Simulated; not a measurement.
# CsH: an energy map of one atom

This session takes CsH and sets out to map the energy of atom 1 (Cs) over a plane.

Method: DFT PBE, scalar-relativistic, plane waves, PAW.

### 1 The starting structure

It takes space group Pm-3m (No. 221, cubic). Conventional cell: a = 3.818 Å, b = 3.818 Å, c = 3.818 Å, α = 90.00°, β = 90.00°, γ = 90.00°. Cs (site symmetry m-3m) is surrounded by 8 H at 3.31 Å. H (site symmetry m-3m) is surrounded by 8 Cs at 3.31 Å.

Structure file:

```
Cs H
1.0
     3.81841    0.00000    0.00000
     0.00000    3.81841    0.00000
     0.00000    0.00000    3.81841
Cs H
1 1
Direct
  0.00000 0.00000 0.00000
  0.50000 0.50000 0.50000
```

Source of the structure: the Materials Project (structure only).

### 2 Probe: one point at the start

input.yaml

```yaml
crystal:
  lattice:
    - [3.81840854, 0.0, 0.0]
    - [0.0, 3.81840854, 0.0]
    - [0.0, 0.0, 3.81840854]
  atoms:
    - { symbol: Cs, position: [0.0, 0.0, 0.0] }
    - { symbol: H, position: [0.5, 0.5, 0.5] }
basis:
  ecutwfc: 420
kpoints:
  mp_grid: { grid: [6, 6, 6] }
hamiltonian:
  xc: pbe
scf:
  occupations: { method: gaussian, width: 0.1 }
output:
  forces: true
  stress: true
  eigenvalues: true
```

Started as:

```
$ dft run input.yaml --threads 1 --pin off --max-ram 1228MiB --backend cpu --events-out ev --progress --plain --runs-dir out
```

Log (excerpt; [...] marks lines left out):

```text
Warning: RAYON_NUM_THREADS=1 ignored (pool sized by the plan → 1); use --threads N
[...]
Pseudopotentials: kind: paw
Pseudopotential: Cs, paw, valence charge 9, recommended cutoff 420 eV (normal), Cs.paw
Pseudopotential: H, paw, valence charge 1, recommended cutoff 420 eV (normal), H.paw
Functional definition: PBE
[...]
Crystal: 2 atoms, lattice volume = 55.673 Å³
Basis set: ecut = 420 eV, 1045 PW (Γ), exchange–correlation on 54×54×54 points (8 copies of the dense FFT grid, shifted against one another)
Bands: 9, of which v1, the nominal top of the filled ones, is band 5 counted from 1 (4 counted from 0)
Symmetry: 48 space group operations
Space group: Pm-3m (ITA 221), of the structure as read, at distance tolerance 3.8e-5 Å
k-points: 20 of 216
[...]
SCF iter   1: F=—  HF=-5686.853348 eV  |F-HF|=—  |Δ(HF+E_count)|=         —  Δρ=9.90e-4  dr2=1.20e-3  ethr=1.77e-3  ⟨swp⟩=6.3  Hψ=1484  notcnv=0
[...]
SCF iter   6: F=-5686.853692 eV  HF=-5686.853692 eV  |F-HF|=3.82e-11  |Δ(HF+E_count)|=   4.60e-9  Δρ=8.18e-7  dr2=4.10e-10  ethr=2.53e-10  ⟨swp⟩=2.0  Hψ=616  notcnv=0
[...]
SCF converged after 6 iterations
Free energy (F): -5686.853692 eV
[...]
E sigma→0 (E₀):  -5686.853692 eV
Fermi energy:    5.715398 eV
[...]
--- Forces (eV/Å), atoms counted from 1 ---
  atom   1  Cs    -0.00000000     0.00000000    -0.00000000
  atom   2  H      0.00000000     0.00000000    -0.00000000
[...]
--- Stress (GPa, compression-positive) ---
        0.358839       0.000000       0.000000
       -0.000000       0.358839       0.000000
        0.000000       0.000000       0.358839
  P = ⅓ Tr σ = 0.3588 GPa (3.588 kbar)
--- Band table (eV; the first three rows and the last of 20) ---
  k-point 0: bands = ["-17.4131", "-3.4960", "-3.4960", "-3.4960", "2.4326", "7.7633", "7.7633", "11.5555", "13.8388"]
[...]
```

Run time: 0.53 s. Hardware: 1 thread of an x86-64 CPU, shared host; peak memory 0.31 GiB.

No relaxation comes first: the listed cell is the starting point.

### 3 The undisturbed cell

Edit input.yaml of step 2 so:

```diff
@@ -15,3 +15,3 @@
 scf:
-  occupations: { method: gaussian, width: 0.1 }
+  occupations: { method: gaussian, width: 0.05 }
 output:
```

Started as:

```
$ dft run input.yaml --threads 1 --pin off --max-ram 1228MiB --backend cpu --events-out ev --progress --plain --runs-dir out
```

Log (excerpt; [...] marks lines left out):

```text
Warning: RAYON_NUM_THREADS=1 ignored (pool sized by the plan → 1); use --threads N
[...]
[... 4 set-up lines as earlier in the session ...]
[...]
Crystal: 2 atoms, lattice volume = 55.673 Å³
Basis set: ecut = 420 eV, 1045 PW (Γ), exchange–correlation on 54×54×54 points (8 copies of the dense FFT grid, shifted against one another)
Bands: 9, of which v1, the nominal top of the filled ones, is band 5 counted from 1 (4 counted from 0)
[... 2 set-up lines as earlier in the session ...]
k-points: 20 of 216
[...]
SCF iter   1: F=—  HF=-5686.853334 eV  |F-HF|=—  |Δ(HF+E_count)|=         —  Δρ=9.90e-4  dr2=1.20e-3  ethr=1.77e-3  ⟨swp⟩=6.5  Hψ=1519  notcnv=0
[...]
SCF iter   6: F=-5686.853692 eV  HF=-5686.853692 eV  |F-HF|=1.91e-11  |Δ(HF+E_count)|=   4.30e-9  Δρ=7.56e-7  dr2=3.23e-10  ethr=2.44e-10  ⟨swp⟩=2.4  Hψ=634  notcnv=0
[...]
SCF converged after 6 iterations
Free energy (F): -5686.853692 eV
[...]
E sigma→0 (E₀):  -5686.853692 eV
Fermi energy:    5.716938 eV
[...]
--- Forces (eV/Å), atoms counted from 1 ---
  atom   1  Cs    -0.00000000    -0.00000000     0.00000000
  atom   2  H      0.00000000     0.00000000    -0.00000000
[...]
--- Stress (GPa, compression-positive) ---
        0.358837       0.000000       0.000000
       -0.000000       0.358837       0.000000
        0.000000       0.000000       0.358837
  P = ⅓ Tr σ = 0.3588 GPa (3.588 kbar)
--- Band table (eV; the first three rows and the last of 20) ---
  k-point 0: bands = ["-17.4131", "-3.4960", "-3.4960", "-3.4960", "2.4326", "7.7633", "7.7633", "11.5555", "13.8388"]
[...]
```

It took 0.52 s on 1 thread of an x86-64 CPU, shared host; peak memory 0.31 GiB.

The reference gives a free energy of -5686.8537 eV, pressure 0.36 GPa, largest force 0.000 eV/Å and gap on the mesh 2.67 eV.

### 4 Setting up an energy map of one atom

Atom 1 (Cs) is moved by p along (1.000, 0.000, 0.000) and q along (0.000, 0.000, 1.000) (Å), all else fixed; its images in the other cells move with it. Points alike by symmetry are run once.

### 5 Point p = -0.300, q = -0.300

Edit input.yaml of step 3 so:

```diff
@@ -6,3 +6,3 @@
   atoms:
-    - { symbol: Cs, position: [0.0, 0.0, 0.0] }
+    - { symbol: Cs, position: [-0.0785667633, 0.0, -0.0785667633] }
     - { symbol: H, position: [0.5, 0.5, 0.5] }
```

Started as:

```
$ dft run input.yaml --threads 1 --pin off --max-ram 1228MiB --backend cpu --events-out ev --progress --plain --runs-dir out
```

Log (excerpt; [...] marks lines left out):

```text
Warning: RAYON_NUM_THREADS=1 ignored (pool sized by the plan → 1); use --threads N
[...]
[... 4 set-up lines as earlier in the session ...]
[...]
Crystal: 2 atoms, lattice volume = 55.673 Å³
Basis set: ecut = 420 eV, 1045 PW (Γ), exchange–correlation on 54×54×54 points (8 copies of the dense FFT grid, shifted against one another)
Bands: 9, of which v1, the nominal top of the filled ones, is band 5 counted from 1 (4 counted from 0)
Symmetry: 4 space group operations
Space group: Amm2 (ITA 38), of the structure as read, at distance tolerance 3.8e-5 Å
k-points: 52 of 216 (time reversal used)
[...]
SCF iter   1: F=—  HF=-5686.815632 eV  |F-HF|=—  |Δ(HF+E_count)|=         —  Δρ=1.17e-3  dr2=1.30e-3  ethr=1.77e-3  ⟨swp⟩=6.5  Hψ=4004  notcnv=0
[...]
SCF iter   6: F=-5686.816053 eV  HF=-5686.816053 eV  |F-HF|=5.01e-10  |Δ(HF+E_count)|=   1.85e-8  Δρ=1.14e-6  dr2=6.22e-10  ethr=9.05e-10  ⟨swp⟩=2.7  Hψ=1758  notcnv=0
[...]
SCF converged after 6 iterations
Free energy (F): -5686.816053 eV
[...]
E sigma→0 (E₀):  -5686.816053 eV
Fermi energy:    5.629395 eV
[...]
--- Forces (eV/Å), atoms counted from 1 ---
  atom   1  Cs     0.14370277     0.00000000     0.14370277
  atom   2  H     -0.14370505     0.00000000    -0.14370505
[...]
--- Stress (GPa, compression-positive) ---
        0.852595       0.000000       0.552309
        0.000000       0.820031       0.000000
        0.552309       0.000000       0.852595
  P = ⅓ Tr σ = 0.8417 GPa (8.417 kbar)
--- Band table (eV; the first three rows and the last of 52) ---
  k-point 0: bands = ["-17.3736", "-3.4730", "-3.4702", "-3.4497", "2.4725", "7.7453", "7.7717", "11.1968", "13.7909"]
[...]
```

Run time: 1.4 s. Hardware: 1 thread of an x86-64 CPU, shared host; peak memory 0.36 GiB.

### 6 Point p = -0.300, q = 0.000

Edit input.yaml of step 5 so:

```diff
@@ -6,3 +6,3 @@
   atoms:
-    - { symbol: Cs, position: [-0.0785667633, 0.0, -0.0785667633] }
+    - { symbol: Cs, position: [-0.0785667633, 0.0, 0.0] }
     - { symbol: H, position: [0.5, 0.5, 0.5] }
```

Started as:

```
$ dft run input.yaml --threads 1 --pin off --max-ram 1228MiB --backend cpu --events-out ev --progress --plain --runs-dir out
```

Log (excerpt; [...] marks lines left out):

```text
Warning: RAYON_NUM_THREADS=1 ignored (pool sized by the plan → 1); use --threads N
[...]
[... 4 set-up lines as earlier in the session ...]
[...]
Crystal: 2 atoms, lattice volume = 55.673 Å³
Basis set: ecut = 420 eV, 1045 PW (Γ), exchange–correlation on 54×54×54 points (8 copies of the dense FFT grid, shifted against one another)
Bands: 9, of which v1, the nominal top of the filled ones, is band 5 counted from 1 (4 counted from 0)
Symmetry: 8 space group operations
Space group: P4mm (ITA 99), of the structure as read, at distance tolerance 3.8e-5 Å
k-points: 40 of 216 (time reversal used)
[...]
SCF iter   1: F=—  HF=-5686.836855 eV  |F-HF|=—  |Δ(HF+E_count)|=         —  Δρ=1.09e-3  dr2=1.26e-3  ethr=1.77e-3  ⟨swp⟩=6.4  Hψ=3060  notcnv=0
[...]
SCF iter   6: F=-5686.837264 eV  HF=-5686.837264 eV  |F-HF|=5.08e-10  |Δ(HF+E_count)|=   1.79e-8  Δρ=1.39e-6  dr2=1.29e-9  ethr=7.78e-10  ⟨swp⟩=2.8  Hψ=1362  notcnv=0
[...]
SCF converged after 6 iterations
Free energy (F): -5686.837264 eV
[...]
E sigma→0 (E₀):  -5686.837264 eV
Fermi energy:    5.660057 eV
[...]
--- Forces (eV/Å), atoms counted from 1 ---
  atom   1  Cs     0.11231029    -0.00000000     0.00000000
  atom   2  H     -0.11231532    -0.00000000     0.00000000
[...]
--- Stress (GPa, compression-positive) ---
        0.651094       0.000000       0.000000
        0.000000       0.559451       0.000000
        0.000000       0.000000       0.559451
  P = ⅓ Tr σ = 0.5900 GPa (5.900 kbar)
--- Band table (eV; the first three rows and the last of 40) ---
  k-point 0: bands = ["-17.3931", "-3.4936", "-3.4726", "-3.4726", "2.4512", "7.7410", "7.7796", "11.3726", "13.8149"]
[...]
```

Run time: 1.1 s. Hardware: 1 thread of an x86-64 CPU, shared host; peak memory 0.34 GiB.

### 7 p = -0.300, q = -0.150

Edit input.yaml of step 6 so:

```diff
@@ -6,3 +6,3 @@
   atoms:
-    - { symbol: Cs, position: [-0.0785667633, 0.0, 0.0] }
+    - { symbol: Cs, position: [-0.0785667633, 0.0, -0.0392833817] }
     - { symbol: H, position: [0.5, 0.5, 0.5] }
```

Started as:

```
$ dft run input.yaml --threads 1 --pin off --max-ram 1228MiB --backend cpu --events-out ev --progress --plain --runs-dir out
```

Log (excerpt; [...] marks lines left out):

```text
Warning: RAYON_NUM_THREADS=1 ignored (pool sized by the plan → 1); use --threads N
[...]
[... 4 set-up lines as earlier in the session ...]
[...]
Crystal: 2 atoms, lattice volume = 55.673 Å³
Basis set: ecut = 420 eV, 1045 PW (Γ), exchange–correlation on 54×54×54 points (8 copies of the dense FFT grid, shifted against one another)
Bands: 9, of which v1, the nominal top of the filled ones, is band 5 counted from 1 (4 counted from 0)
Symmetry: 2 space group operations
Space group: Pm (ITA 6), of the structure as read, at distance tolerance 3.8e-5 Å
k-points: 80 of 216 (time reversal used)
[...]
SCF iter   1: F=—  HF=-5686.831660 eV  |F-HF|=—  |Δ(HF+E_count)|=         —  Δρ=1.08e-3  dr2=1.19e-3  ethr=1.77e-3  ⟨swp⟩=6.4  Hψ=6115  notcnv=0
[...]
SCF iter   6: F=-5686.832029 eV  HF=-5686.832029 eV  |F-HF|=5.58e-10  |Δ(HF+E_count)|=   9.97e-9  Δρ=1.10e-6  dr2=6.82e-10  ethr=6.38e-10  ⟨swp⟩=2.5  Hψ=2666  notcnv=0
[...]
SCF converged after 6 iterations
Free energy (F): -5686.832029 eV
[...]
E sigma→0 (E₀):  -5686.832029 eV
Fermi energy:    5.648255 eV
[...]
--- Forces (eV/Å), atoms counted from 1 ---
  atom   1  Cs     0.12025212     0.00000000     0.07011313
  atom   2  H     -0.12025584     0.00000000    -0.07011475
[...]
--- Stress (GPa, compression-positive) ---
        0.700610       0.000000       0.282070
        0.000000       0.623812       0.000000
        0.282070       0.000000       0.635776
  P = ⅓ Tr σ = 0.6534 GPa (6.534 kbar)
--- Band table (eV; the first three rows and the last of 80) ---
  k-point 0: bands = ["-17.3881", "-3.4880", "-3.4724", "-3.4668", "2.4566", "7.7437", "7.7768", "11.3210", "13.8084"]
[...]
```

Wall time 2 s (1 thread of an x86-64 CPU, shared host); peak memory 0.38 GiB.

### 8 p = -0.150, q = 0.000

Edit input.yaml of step 7 so:

```diff
@@ -6,3 +6,3 @@
   atoms:
-    - { symbol: Cs, position: [-0.0785667633, 0.0, -0.0392833817] }
+    - { symbol: Cs, position: [-0.0392833817, 0.0, 0.0] }
     - { symbol: H, position: [0.5, 0.5, 0.5] }
```

Started as:

```
$ dft run input.yaml --threads 1 --pin off --max-ram 1228MiB --backend cpu --events-out ev --progress --plain --runs-dir out
```

Log (excerpt; [...] marks lines left out):

```text
[...]
SCF converged after 6 iterations
Free energy (F): -5686.849667 eV
[...]
E sigma→0 (E₀):  -5686.849667 eV
Fermi energy:    5.701867 eV
[...]
--- Forces (eV/Å), atoms counted from 1 ---
  atom   1  Cs     0.05403797    -0.00000000     0.00000000
  atom   2  H     -0.05404139    -0.00000000     0.00000000
[...]
--- Stress (GPa, compression-positive) ---
        0.434884       0.000000       0.000000
        0.000000       0.408069       0.000000
        0.000000       0.000000       0.408069
  P = ⅓ Tr σ = 0.4170 GPa (4.170 kbar)
--- Band table (eV; the first three rows and the last of 40) ---
  k-point 0: bands = ["-17.4080", "-3.4954", "-3.4900", "-3.4900", "2.4373", "7.7584", "7.7675", "11.5010", "13.8320"]
[...]
```

It took 1.1 s on 1 thread of an x86-64 CPU, shared host; peak memory 0.34 GiB.

### 9 Point p = -0.150, q = -0.150

Edit input.yaml of step 8 so:

```diff
@@ -6,3 +6,3 @@
   atoms:
-    - { symbol: Cs, position: [-0.0392833817, 0.0, 0.0] }
+    - { symbol: Cs, position: [-0.0392833817, 0.0, -0.0392833817] }
     - { symbol: H, position: [0.5, 0.5, 0.5] }
```

Started as:

```
$ dft run input.yaml --threads 1 --pin off --max-ram 1228MiB --backend cpu --events-out ev --progress --plain --runs-dir out
```

Log (excerpt; [...] marks lines left out):

```text
[...]
SCF converged after 6 iterations
Free energy (F): -5686.845337 eV
[...]
E sigma→0 (E₀):  -5686.845337 eV
Fermi energy:    5.687824 eV
[...]
--- Forces (eV/Å), atoms counted from 1 ---
  atom   1  Cs     0.05810554     0.00000000     0.05810554
  atom   2  H     -0.05810818     0.00000000    -0.05810818
[...]
--- Stress (GPa, compression-positive) ---
        0.484196       0.000000       0.144254
        0.000000       0.461110       0.000000
        0.144254       0.000000       0.484196
  P = ⅓ Tr σ = 0.4765 GPa (4.765 kbar)
--- Band table (eV; the first three rows and the last of 52) ---
  k-point 0: bands = ["-17.4030", "-3.4897", "-3.4894", "-3.4841", "2.4423", "7.7585", "7.7668", "11.4476", "13.8255"]
[...]
```

It took 1.4 s on 1 thread of an x86-64 CPU, shared host; peak memory 0.35 GiB.

### 10 Results of the scan

Energy above the undisturbed cell in eV/cell; points alike by symmetry are filled in, and a dash was not computed:

| p \ q | -0.300 | -0.150 | 0.000 | 0.150 | 0.300 |
| --- | --- | --- | --- | --- | --- |
| -0.300 | 0.038 | 0.022 | 0.016 | 0.022 | 0.038 |
| -0.150 | 0.022 | 0.008 | 0.004 | 0.008 | 0.022 |
| 0.000 | 0.016 | 0.004 | 0.000 | 0.004 | 0.016 |
| 0.150 | 0.022 | 0.008 | 0.004 | 0.008 | 0.022 |
| 0.300 | 0.038 | 0.022 | 0.016 | 0.022 | 0.038 |

Pressure in GPa:

```csv
p \ q,-0.300,-0.150,0.000,0.150,0.300
-0.300,0.8,0.7,0.6,0.7,0.8
-0.150,0.7,0.5,0.4,0.5,0.7
0.000,0.6,0.4,0.4,0.4,0.6
0.150,0.7,0.5,0.4,0.5,0.7
0.300,0.8,0.7,0.6,0.7,0.8
```

Gap on the mesh in eV:

```csv
p \ q,-0.300,-0.150,0.000,0.150,0.300
-0.300,2.90,2.84,2.81,2.84,2.90
-0.150,2.84,2.74,2.71,2.74,2.84
0.000,2.81,2.71,2.67,2.71,2.81
0.150,2.84,2.74,2.71,2.74,2.84
0.300,2.90,2.84,2.81,2.84,2.90
```

### 11 What came out

| quantity | value |
| --- | --- |
| highest point | 0.038 eV/cell at (p, q) = (-0.300, -0.300) |
| lowest point away from the origin | 0.004 eV/cell at (-0.150, 0.000) |

What this shows: No computed point lies below the origin. The gap on the mesh runs from 2.67 to 2.90 eV over the map.

The gaps are Kohn-Sham values of a semilocal functional, not quasiparticle or optical gaps. Such gaps usually fall short of the measured ones.
